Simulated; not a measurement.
# HC2: one candidate of a structure search, part 3 of 3

Aim: relax a trial structure of HC2 and see where it ends.

DFT PBE+D3(BJ), scalar-relativistic, plane waves, PAW. Earlier steps stand in the parts before.

### Step 5. Spin check on a coarse mesh

Input file input.yaml:

```yaml
crystal:
  lattice:
    - [2.3175083134, 0.0, 0.0]
    - [0.0, 2.3175083134, 0.0]
    - [0.0, 0.0, 7.500949035]
  atoms:
    - { symbol: H, position: [0.0, 0.5, 0.6779252313] }
    - { symbol: H, position: [0.5, 0.0, 0.3220747687] }
    - { symbol: C, position: [0.0, 0.5, 0.5317287874], spin: 1.0 }
    - { symbol: C, position: [0.5, 0.0, 0.4682712126], spin: 1.0 }
    - { symbol: C, position: [0.0, 0.0, 0.0], spin: 1.0 }
    - { symbol: C, position: [0.5, 0.5, 0.0], spin: 1.0 }
basis:
  ecutwfc: 420
kpoints:
  mp_grid: { grid: [8, 8, 2] }
hamiltonian:
  xc: pbe
  dispersion: d3bj
scf:
  occupations: { method: gaussian, width: 0.1 }
  lower_state_search: "off"
output:
  forces: true
  stress: true
  eigenvalues: true
  populations: true
magnetization:
  spin_polarized: true
```

Started as:

```sh
$ dft run input.yaml --threads 1 --pin off --max-ram 2560MiB --backend cpu --events-out ev --progress --plain --runs-dir out
```

What it wrote, cut to the lines that bear on the results:

```text
[...]
SCF converged after 22 iterations
Magnetization: 0.1730 μB (9.0865 up, 8.9135 down)
Absolute magnetization: 0.1777 μB (∫|ρ↑−ρ↓|, with the PAW one-centre terms)
Spin contamination: 0.0090 ħ² per cell (⟨S²⟩ above its minimum at these occupations)
[...]
--- Löwdin populations: 6 sites ---
  site symbol       q [e]    m [muB]
     0      H      0.8261    -0.0022
     1      H      0.8261    -0.0022
     2      C      4.0948     0.0857
     3      C      4.0948     0.0857
     4      C      4.0151     0.0024
     5      C      4.0151     0.0024
  spilling = 0.007101 (of n_electrons = 18.000000)
```

Run time: 12 s. Hardware: 1 thread of Intel Xeon at 2.50GHz (Skylake/Cascade Lake), shared host; peak memory 0.32 GiB.

Site by site:

```
atom  moment in the atom's sphere (μB)  Löwdin electrons
  H1                              0.00              0.83
  H2                              0.00              0.83
  C3                              0.02              4.09
  C4                              0.02              4.09
  C5                              0.00              4.02
  C6                              0.00              4.02
```

The same cell is solved with trial moments on C. The largest site moment that stays is 0.02 μB and the cell's total 0.17 μB. The workflow keeps spin only above 0.25 μB on a site, so the next run goes without spin.

### Step 6. Full relaxation

The end of the coarse run is made exact in the group found at a tolerance of 0.06 Å and reduced to its primitive cell.

Input file input.yaml:

```yaml
crystal:
  lattice:
    - [2.3175083134, 0.0, 0.0]
    - [0.0, 2.3175083134, 0.0]
    - [0.0, 0.0, 7.500949035]
  atoms:
    - { symbol: H, position: [0.0, 0.5, 0.6779252313] }
    - { symbol: H, position: [0.5, 0.0, 0.3220747687] }
    - { symbol: C, position: [0.0, 0.5, 0.5317287874] }
    - { symbol: C, position: [0.5, 0.0, 0.4682712126] }
    - { symbol: C, position: [0.0, 0.0, 0.0] }
    - { symbol: C, position: [0.5, 0.5, 0.0] }
basis:
  ecutwfc: 420
kpoints:
  mp_grid: { grid: [16, 16, 6] }
hamiltonian:
  xc: pbe
  dispersion: d3bj
scf:
  occupations: { method: gaussian, width: 0.1 }
output:
  forces: true
  stress: true
  eigenvalues: true
relax:
  adjacent_minimum: "off"
  f_tol: 0.01
  max_steps: 80
  cell: { stress_tol: 0.05 }
```

Started as:

```sh
$ dft run input.yaml --threads 1 --pin off --max-ram 2560MiB --backend cpu --events-out ev --progress --plain --runs-dir out
```

What it wrote:

```text
Warning: RAYON_NUM_THREADS=1 ignored (pool sized by the plan → 1); use --threads N
Engine: dft, x86_64-unknown-linux-gnu
Pseudopotentials: kind: paw
Pseudopotential: H, paw, valence charge 1, recommended cutoff 420 eV (normal), H.paw
Pseudopotential: C, paw, valence charge 4, recommended cutoff 420 eV (normal), C.paw
Functional definition: PBE
  parameter kappa = 0.804
  parameter beta = 0.06672455060314922
  exchange = pbe_x(kappa = kappa, mu = beta*pi^2/3)
  correlation = pbe_c(beta = beta)
Crystal: 6 atoms, lattice volume = 40.286 Å³
Basis set: ecut = 420 eV, 789 PW (Γ), exchange–correlation on 32×32×108 points (8 copies of the dense FFT grid, shifted against one another)
Bands: 15, of which v1, the nominal top of the filled ones, is band 9 counted from 1 (8 counted from 0)
Symmetry: 16 space group operations
Space group: P4/nmm (ITA 129), of the structure as read, at distance tolerance 3.4e-5 Å
k-points: 180 of 1536
Non-local potential: H, projectors of the file, l = 0: 2, l = 1: 1
Non-local potential: C, projectors of the file, l = 0: 2, l = 1: 2, l = 2: 1
PAW form: soft (Blöchl's): semilocal exchange-correlation on the pseudo side does not see the compensation charge
PAW one-centre angular grid: H, 110 points (default); XC on 64 Gauss nodes
PAW one-centre angular grid: C, 110 points (default); XC on 64 Gauss nodes
Initial density: superposition of atomic densities (neutral atoms: chi_scale 0, normalization atom), corrected by the library's trained network
Initial wavefunctions: pseudopotential atomic-orbital guess
Functional: x = pbe(κ = 0.804, μ = 0.2195149727645171), c = pbe(β = 0.06672455060314922)
SCF iter   1: F=—  HF=-1027.550027 eV  |F-HF|=—  |Δ(HF+E_count)|=         —  Δρ=1.68e-2  dr2=3.87e-1  ethr=1.77e-3  ⟨swp⟩=5.6  Hψ=14565  notcnv=0  defer=22
preconditioner: auto → none  [metal: Δε(μ)=0.026 eV  Ē_g=14.061 eV  σ=0.100 eV  W_gap=0.15  n_scr=4 (ndim 8)  ℏωp=24.8 eV  f_vac=0.004  D(μ)=0.94/eV (n_scr^D=4)  sad-step TF]
SCF iter   2: F=—  HF=-1027.536155 eV  |F-HF|=—  |Δ(HF+E_count)|=   1.39e-2  Δρ=1.19e-2  dr2=2.86e-1  ethr=1.77e-3  ⟨swp⟩=1.0  Hψ=4140  notcnv=0  defer=22
SCF iter   3: F=—  HF=-1027.502959 eV  |F-HF|=—  |Δ(HF+E_count)|=   3.32e-2  Δρ=4.44e-3  dr2=5.49e-2  ethr=1.59e-3  ⟨swp⟩=2.0  Hψ=2999  notcnv=0  defer=22
SCF iter   4: F=—  HF=-1027.500692 eV  |F-HF|=—  |Δ(HF+E_count)|=   2.27e-3  Δρ=5.43e-3  dr2=6.30e-2  ethr=3.05e-4  ⟨swp⟩=1.6  Hψ=4195  notcnv=0  defer=171
SCF iter   5: F=—  HF=-1027.494052 eV  |F-HF|=—  |Δ(HF+E_count)|=   6.64e-3  Δρ=2.31e-3  dr2=1.25e-2  ethr=3.05e-4  ⟨swp⟩=1.0  Hψ=2638  notcnv=0  defer=202
SCF iter   6: F=—  HF=-1027.492790 eV  |F-HF|=—  |Δ(HF+E_count)|=   1.26e-3  Δρ=4.83e-4  dr2=3.27e-4  ethr=6.97e-5  ⟨swp⟩=1.0  Hψ=2517  notcnv=0  defer=202
SCF iter   7: F=—  HF=-1027.492754 eV  |F-HF|=—  |Δ(HF+E_count)|=   3.57e-5  Δρ=1.59e-4  dr2=3.24e-5  ethr=1.82e-6  ⟨swp⟩=1.2  Hψ=3880  notcnv=0  defer=194
SCF iter   8: F=—  HF=-1027.492797 eV  |F-HF|=—  |Δ(HF+E_count)|=   4.34e-5  Δρ=1.01e-4  dr2=2.34e-5  ethr=1.80e-7  ⟨swp⟩=1.2  Hψ=2612  notcnv=0  defer=194
SCF iter   9: F=—  HF=-1027.492795 eV  |F-HF|=—  |Δ(HF+E_count)|=   1.95e-6  Δρ=1.00e-5  dr2=1.24e-7  ethr=1.30e-7  ⟨swp⟩=1.0  Hψ=2477  notcnv=0  defer=194
SCF iter  10: F=-1027.492795 eV  HF=-1027.492795 eV  |F-HF|=1.65e-9  |Δ(HF+E_count)|=   4.49e-8  Δρ=4.14e-6  dr2=3.45e-9  ethr=5.56e-10  ⟨swp⟩=8.4  Hψ=11087  notcnv=0
SCF 1 converged in 10 iterations: F = -1027.492795 eV  dr2 = 3.45e-9
relax step   1: F+E_penalty+E_count = -1027.49279532 eV  Δ(F+E_penalty+E_count) = +0.000e0 eV  max|allowed force component| = 2.459e-1 eV/Å  Δτ_max = 0.0000 Å  P = +1.604 GPa  Ω = 40.286 Å³  (10 SCF iters, dr2 threshold 1.00e-7 eV, accepted)
Crystal: 6 atoms, lattice volume = 42.261 Å³
Basis set: ecut = 420 eV, 815 PW (Γ), exchange–correlation on 32×32×108 points (8 copies of the dense FFT grid, shifted against one another)
Initial density: handed on by an earlier stage of this run
Initial wavefunctions: those handed on with the density
iter 1 solved again at ethr=2.10e-4 eV; its pass at ethr=3.10e-3 eV (dr2=3.78e-2 eV) is discarded
SCF iter   1: F=—  HF=-1027.497036 eV  |F-HF|=—  |Δ(HF+E_count)|=         —  Δρ=1.16e-2  dr2=3.89e-2  ethr=2.10e-4  ⟨swp⟩=1.1  Hψ=21085  notcnv=0
preconditioner: auto → LDOS  [metal: Δε(μ)=0.042 eV  Ē_g=13.974 eV  σ=0.100 eV  W_gap=0.23  n_scr=4 (ndim 8)  ℏωp=24.2 eV  f_vac=0.037  D(μ)=0.76/eV (n_scr^D=4)  β→1.0]
SCF iter   2: F=—  HF=-1027.497042 eV  |F-HF|=—  |Δ(HF+E_count)|=   5.82e-6  Δρ=3.83e-3  dr2=1.48e-2  ethr=2.10e-4  ⟨swp⟩=2.0  Hψ=4879  notcnv=0  defer=3
SCF iter   3: F=—  HF=-1027.495073 eV  |F-HF|=—  |Δ(HF+E_count)|=   1.97e-3  Δρ=7.46e-4  dr2=2.56e-4  ethr=8.21e-5  ⟨swp⟩=2.0  Hψ=3204  notcnv=0  defer=3
SCF iter   4: F=—  HF=-1027.495167 eV  |F-HF|=—  |Δ(HF+E_count)|=   9.35e-5  Δρ=1.05e-4  dr2=6.33e-6  ethr=1.42e-6  ⟨swp⟩=2.1  Hψ=4056  notcnv=0  defer=3
SCF iter   5: F=-1027.495168 eV  HF=-1027.495168 eV  |F-HF|=6.00e-8  |Δ(HF+E_count)|=   1.66e-6  Δρ=2.32e-5  dr2=1.86e-7  ethr=3.33e-9  ⟨swp⟩=7.2  Hψ=13899  notcnv=0
SCF 2 converged in 5 iterations: F = -1027.495168 eV  dr2 = 1.86e-7
relax step   2: F+E_penalty+E_count = -1027.49516819 eV  Δ(F+E_penalty+E_count) = -2.373e-3 eV  max|allowed force component| = 1.242e-1 eV/Å  Δτ_max = 0.0679 Å  P = +0.434 GPa  Ω = 42.261 Å³  energy of the carried Pulay correction = -8.153e-3 eV  (5 SCF iters, dr2 threshold 6.00e-7 eV, accepted)
Crystal: 6 atoms, lattice volume = 41.836 Å³
Basis set: ecut = 420 eV, 813 PW (Γ), exchange–correlation on 32×32×108 points (8 copies of the dense FFT grid, shifted against one another)
iter 1 solved again at ethr=1.44e-5 eV; its pass at ethr=3.10e-3 eV (dr2=2.60e-3 eV) is discarded
SCF iter   1: F=—  HF=-1027.498462 eV  |F-HF|=—  |Δ(HF+E_count)|=         —  Δρ=2.94e-3  dr2=2.35e-3  ethr=1.44e-5  ⟨swp⟩=2.0  Hψ=19086  notcnv=0
preconditioner: auto → LDOS  [metal: Δε(μ)=0.020 eV  Ē_g=13.966 eV  σ=0.100 eV  W_gap=0.11  n_scr=4 (ndim 8)  ℏωp=24.4 eV  f_vac=0.013  D(μ)=1.18/eV (n_scr^D=4)  β→1.0]
SCF iter   2: F=—  HF=-1027.498468 eV  |F-HF|=—  |Δ(HF+E_count)|=   5.70e-6  Δρ=8.45e-4  dr2=3.20e-4  ethr=1.30e-5  ⟨swp⟩=2.2  Hψ=3779  notcnv=0
SCF iter   3: F=—  HF=-1027.498423 eV  |F-HF|=—  |Δ(HF+E_count)|=   4.50e-5  Δρ=1.71e-4  dr2=1.06e-5  ethr=1.78e-6  ⟨swp⟩=2.2  Hψ=3982  notcnv=0
SCF iter   4: F=-1027.498423 eV  HF=-1027.498424 eV  |F-HF|=2.52e-7  |Δ(HF+E_count)|=   7.57e-7  Δρ=2.56e-5  dr2=4.49e-7  ethr=3.33e-9  ⟨swp⟩=4.3  Hψ=13461  notcnv=0
SCF 3 converged in 4 iterations: F = -1027.498423 eV  dr2 = 4.49e-7
relax step   3: F+E_penalty+E_count = -1027.49842341 eV  Δ(F+E_penalty+E_count) = -3.255e-3 eV  max|allowed force component| = 4.557e-3 eV/Å  Δτ_max = 0.0175 Å  P = +0.143 GPa  Ω = 41.836 Å³  energy of the carried Pulay correction = -6.431e-3 eV  (4 SCF iters, dr2 threshold 6.00e-7 eV, accepted)
[... from here on, the SCF cycles and remarks between the steps are left out ...]
relax step   4: F+E_penalty+E_count = -1027.49851086 eV  Δ(F+E_penalty+E_count) = -8.745e-5 eV  max|allowed force component| = 4.378e-3 eV/Å  Δτ_max = 0.0011 Å  P = +0.035 GPa  Ω = 41.820 Å³  energy of the carried Pulay correction = -6.365e-3 eV  (3 SCF iters, dr2 threshold 1.19e-7 eV, accepted)
relax step   5: F+E_penalty+E_count = -1027.50646896 eV  Δ(F+E_penalty+E_count) = -7.958e-3 eV  max|allowed force component| = 1.099e-2 eV/Å  Δτ_max = 0.0000 Å  P = +0.267 GPa  Ω = 41.820 Å³  stress off target by 3.76e-1 GPa  SCF on the basis re-selected at this cell (its energy is not comparable with the rows above)  (5 SCF iters)
relax step   6: F+E_penalty+E_count = -1027.50577456 eV  Δ(F+E_penalty+E_count) = +6.944e-4 eV  max|allowed force component| = 7.353e-3 eV/Å  Δτ_max = 0.0083 Å  P = +0.108 GPa  Ω = 42.104 Å³  energy of the carried Pulay correction = -1.138e-3 eV  (4 SCF iters, dr2 threshold 3.54e-7 eV, accepted)
relax step   7: F+E_penalty+E_count = -1027.50531244 eV  Δ(F+E_penalty+E_count) = +4.621e-4 eV  max|allowed force component| = 2.895e-2 eV/Å  Δτ_max = 0.0021 Å  P = -0.081 GPa  Ω = 42.220 Å³  energy of the carried Pulay correction = -1.614e-3 eV  (4 SCF iters, dr2 threshold 7.78e-8 eV, accepted)
relax step   8: F+E_penalty+E_count = -1027.50537377 eV  Δ(F+E_penalty+E_count) = -6.133e-5 eV  max|allowed force component| = 5.928e-5 eV/Å  Δτ_max = 0.0005 Å  P = +0.001 GPa  Ω = 42.211 Å³  energy of the carried Pulay correction = -1.576e-3 eV  (3 SCF iters, dr2 threshold 1.20e-7 eV, accepted)
relax step   9: F+E_penalty+E_count = -1027.50701676 eV  Δ(F+E_penalty+E_count) = -1.643e-3 eV  max|allowed force component| = 1.573e-3 eV/Å  Δτ_max = 0.0000 Å  P = +0.021 GPa  Ω = 42.211 Å³  stress off target by 5.38e-2 GPa  SCF on the basis re-selected at this cell (its energy is not comparable with the rows above)  (4 SCF iters)
relax step  10: F+E_penalty+E_count = -1027.50686011 eV  Δ(F+E_penalty+E_count) = +1.567e-4 eV  max|allowed force component| = 4.345e-4 eV/Å  Δτ_max = 0.0012 Å  P = +0.006 GPa  Ω = 42.254 Å³  energy of the carried Pulay correction = -1.669e-4 eV  (4 SCF iters, dr2 threshold 7.23e-9 eV, accepted)
iter 1 solved again at ethr=1.75e-7 eV; its pass at ethr=3.10e-3 eV (dr2=3.16e-5 eV) is discarded
SCF iter   1: F=—  HF=-1027.506956 eV  |F-HF|=—  |Δ(HF+E_count)|=         —  Δρ=4.70e-5  dr2=2.92e-8  ethr=1.75e-7  ⟨swp⟩=3.0  Hψ=20903  notcnv=0
preconditioner: auto → LDOS  [metal: Δε(μ)=0.029 eV  Ē_g=13.936 eV  σ=0.100 eV  W_gap=0.16  n_scr=4 (ndim 8)  ℏωp=24.2 eV  f_vac=0.019  D(μ)=1.13/eV (n_scr^D=4)  β→1.0]
SCF iter   2: F=—  HF=-1027.507033 eV  |F-HF|=—  |Δ(HF+E_count)|=   7.67e-5  Δρ=2.01e-6  dr2=1.39e-9  ethr=1.62e-10  ⟨swp⟩=2.8  Hψ=4791  notcnv=0
SCF iter   3: F=—  HF=-1027.507033 eV  |F-HF|=—  |Δ(HF+E_count)|=   1.25e-9  Δρ=6.55e-7  dr2=1.77e-10  ethr=7.72e-12  ⟨swp⟩=2.0  Hψ=4250  notcnv=0
SCF iter   4: F=-1027.507033 eV  HF=-1027.507033 eV  |F-HF|=2.68e-11  |Δ(HF+E_count)|=  9.71e-11  Δρ=1.09e-7  dr2=4.21e-12  ethr=1.00e-12  ⟨swp⟩=4.7  Hψ=9646  notcnv=0
SCF 11 converged in 4 iterations: F = -1027.507033 eV  dr2 = 4.21e-12
relax step  11: F+E_penalty+E_count = -1027.50703256 eV  Δ(F+E_penalty+E_count) = -1.725e-4 eV  max|allowed force component| = 3.992e-4 eV/Å  Δτ_max = 0.0000 Å  P = +0.007 GPa  Ω = 42.254 Å³  stress off target by 1.78e-2 GPa  SCF on the basis re-selected at this cell (its energy is not comparable with the rows above)  (4 SCF iters)
basis re-selected at this cell: Δ(F+E_penalty+E_count) = -1.725e-4 eV, ΔP = +0.001 GPa vs the last step (what re-selecting the basis moved, of the pressure what is left beyond the Pulay correction that the steps carried, after the strain that the cell walked since its last selection, with what the two solves' SCF thresholds leave and, on support functions, any second-order correction that the steps lacked; it is no measure of the basis error at this ecutwfc). This SCF's stress stands 1.78e-2 GPa from its target on what of the cell is left free (relax.cell.stress_tol is 5.00e-2 GPa) and its largest allowed force component is 3.99e-4 eV/Å (relax.f_tol is 1.00e-2 eV/Å): within both
SCF converged after 4 iterations
Free energy (F): -1027.507033 eV
Harris-Foulkes:  -1027.507033 eV  (|F-HF|=2.68e-11)
Internal energy: -1027.501384 eV  (E = F + TS)
E sigma→0 (E₀):  -1027.504208 eV
Entropy (-TS):   -0.005649 eV (-0.941 meV/atom)
Fermi energy:    6.137671 eV
--- Per-component energies (eV) ---
  E_band       = -31.572601
  E_kinetic    = 377.489593
  E_local      = -649.077831  (includes V_loc(G=0)·N_el)
  E_nonlocal   = 112.270424
  E_hartree    = 205.844259
  E_xc         = -208.615693
  E_vxc        = -259.379281  (∫ρ·V_xc dr)
  E_paw        = -395.289919  (= ΣΔE_a)
  E_vpaw       = -24.561235  (= ΣTr[D̂ρ^β])
  E_aug_tail   = -0.002763  (compensation charges beyond the density's cutoff)
  E_ewald      = -469.512293
  E_disp       = -0.607161  (pairwise vdW)
  E_smearing   = -0.005649  (= −TS)
  E_closure    = 0.000000  (closes the sum)
  Σ components = -1027.507033   (vs F -1027.507033, Δ=0.00e0)
--- Forces (eV/Å), atoms counted from 1 ---
  atom   1  H      0.00000000     0.00000000    -0.00039923
  atom   2  H      0.00000000     0.00000000     0.00039923
  atom   3  C      0.00000000     0.00000000    -0.00022519
  atom   4  C      0.00000000     0.00000000     0.00022519
  atom   5  C      0.00000000     0.00000000     0.00000000
  atom   6  C      0.00000000     0.00000000    -0.00000000
  max |Σ_I F_I| component: 0.00e0 eV/Å
--- Stress (GPa, compression-positive) ---
        0.001506       0.000000       0.000000
        0.000000       0.001506       0.000000
        0.000000       0.000000       0.017840
  P = ⅓ Tr σ = 0.0070 GPa (0.070 kbar)
--- Band table (eV; the first three rows and the last of 180) ---
  k-point 0: bands = ["-13.0505", "-12.7864", "-5.2700", "-0.8097", "1.6783", "3.2626", "3.2626", "4.3764", "4.3764", "11.3715", "11.5129", "12.8460", "13.0437", "14.3434", "18.1474"]
  k-point 1: bands = ["-13.0429", "-12.7953", "-5.2497", "-0.9310", "1.8421", "3.2623", "3.2623", "4.3761", "4.3761", "10.5992", "12.0610", "13.0438", "13.0546", "14.3431", "18.1472"]
  k-point 2: bands = ["-13.0259", "-12.8147", "-5.2076", "-1.1451", "2.1477", "3.2624", "3.2624", "4.3761", "4.3761", "9.9159", "12.2598", "13.0438", "13.5024", "14.3423", "18.1483"]
  k-point 179: bands = ["-3.8346", "-3.8346", "-2.8586", "-2.8586", "-2.5207", "-2.5207", "-0.5937", "-0.5937", "3.7688", "3.7688", "7.6585", "7.6585", "13.3770", "13.3770", "16.7064"]
--- Relaxed structure (8 steps of the walk, 8 accepted, 3 SCFs on fresh bases) ---
  F+E_penalty+E_count = -1027.50703256 eV   max|allowed force component| = 3.992e-4 eV/Å   (the final SCF, on the basis selected at the relaxed cell)
  cell:  # Å, volume = 42.2538 Å³
    - [2.3245672603753103, 2.2378014907608435e-35, 0.0]
    - [2.2378014907608435e-35, 2.3245672603753103, 0.0]
    - [0.0, 0.0, 7.819541606208673]
  atoms:
    - { symbol: H, position: [-1.3634163885154277e-35, 0.5, 0.6697289337876293] }
    - { symbol: H, position: [0.5, 1.8611715779734415e-35, 0.330271066212371] }
    - { symbol: C, position: [8.440196690809797e-36, 0.5, 0.5294812529931908] }
    - { symbol: C, position: [0.5, 1.6014732182562172e-35, 0.4705187470068092] }
    - { symbol: C, position: [2.596983597172243e-35, -7.358120191988029e-36, -5.781679984367495e-20] }
    - { symbol: C, position: [0.5, 0.5, -5.781679984367495e-20] }
```

It took 2.6 min on 1 thread of Intel Xeon at 2.50GHz (Skylake/Cascade Lake), shared host; peak memory 0.41 GiB.

Relaxation path:

| step | E - E(step 1) (eV/cell) | largest force component (eV/Å) | pressure (GPa) | volume (Å³) |
| --- | --- | --- | --- | --- |
| 1 | 0.0000 | 0.2459 | 1.60 | 40.29 |
| 2 | -0.0024 | 0.1242 | 0.43 | 42.26 |
| 3 | -0.0056 | 0.0046 | 0.14 | 41.84 |
| 4 | -0.0057 | 0.0044 | 0.04 | 41.82 |
| 5 | -0.0137 | 0.0110 | 0.27 | 41.82 |
| 6 | -0.0130 | 0.0074 | 0.11 | 42.10 |
| 7 | -0.0125 | 0.0289 | -0.08 | 42.22 |
| 8 | -0.0126 | 0.0001 | 0.00 | 42.21 |
| 9 | -0.0142 | 0.0016 | 0.02 | 42.21 |
| 10 | -0.0141 | 0.0004 | 0.01 | 42.25 |
| 11 | -0.0142 | 0.0004 | 0.01 | 42.25 |

Step 1 is the start. Steps 5, 9, 11 each repeat the geometry before them on a plane-wave basis chosen anew, so the energy can jump there without any move.

|  | before | after | change |
| --- | --- | --- | --- |
| a (Å) | 2.318 | 2.325 | +0.3 % |
| b (Å) | 2.318 | 2.325 | +0.3 % |
| c (Å) | 7.501 | 7.820 | +4.2 % |
| volume (Å³/atom) | 6.71 | 7.04 | +4.9 % |
| shortest distance (Å) | 1.097 | 1.097 | 0.0 % |
| space group (0.01 Å) | P4/nmm | P4/nmm | same |

The run keeps the 16 symmetry operations of the start, so it could not have lowered the symmetry.

### Step 7. What came out

What follows sums up all 3 parts. Changes of volume or cell count from the first structure of part 1.

| quantity | value |
| --- | --- |
| symmetry at the end (tolerance 0.05 Å) | space group P4/nmm (No. 129) |
| conventional cell | a = 2.325 Å, b = 2.325 Å, c = 7.820 Å, α = 90.00°, β = 90.00°, γ = 90.00° |
| volume | 7.04 Å³/atom |
| energy over the elements (uncorrected; H, N, O, F and Cl as molecules) | +1.43 eV/atom |
| gap on the mesh | none (metal) |

What this shows: The space group P4/nmm (No. 129) is kept, and the volume per atom shrinks by 26.6 % from the first guess. The formation energy is positive, so the separate elements lie lower. No finished test with a distortion of lower symmetry is shown, so the end may be a saddle point. The log warns that the dispersion term switches its coefficients with the atoms' coordination near these geometries, so kinks or extra dips may come from it and not from the bonding. Other magnetic orders were not searched.
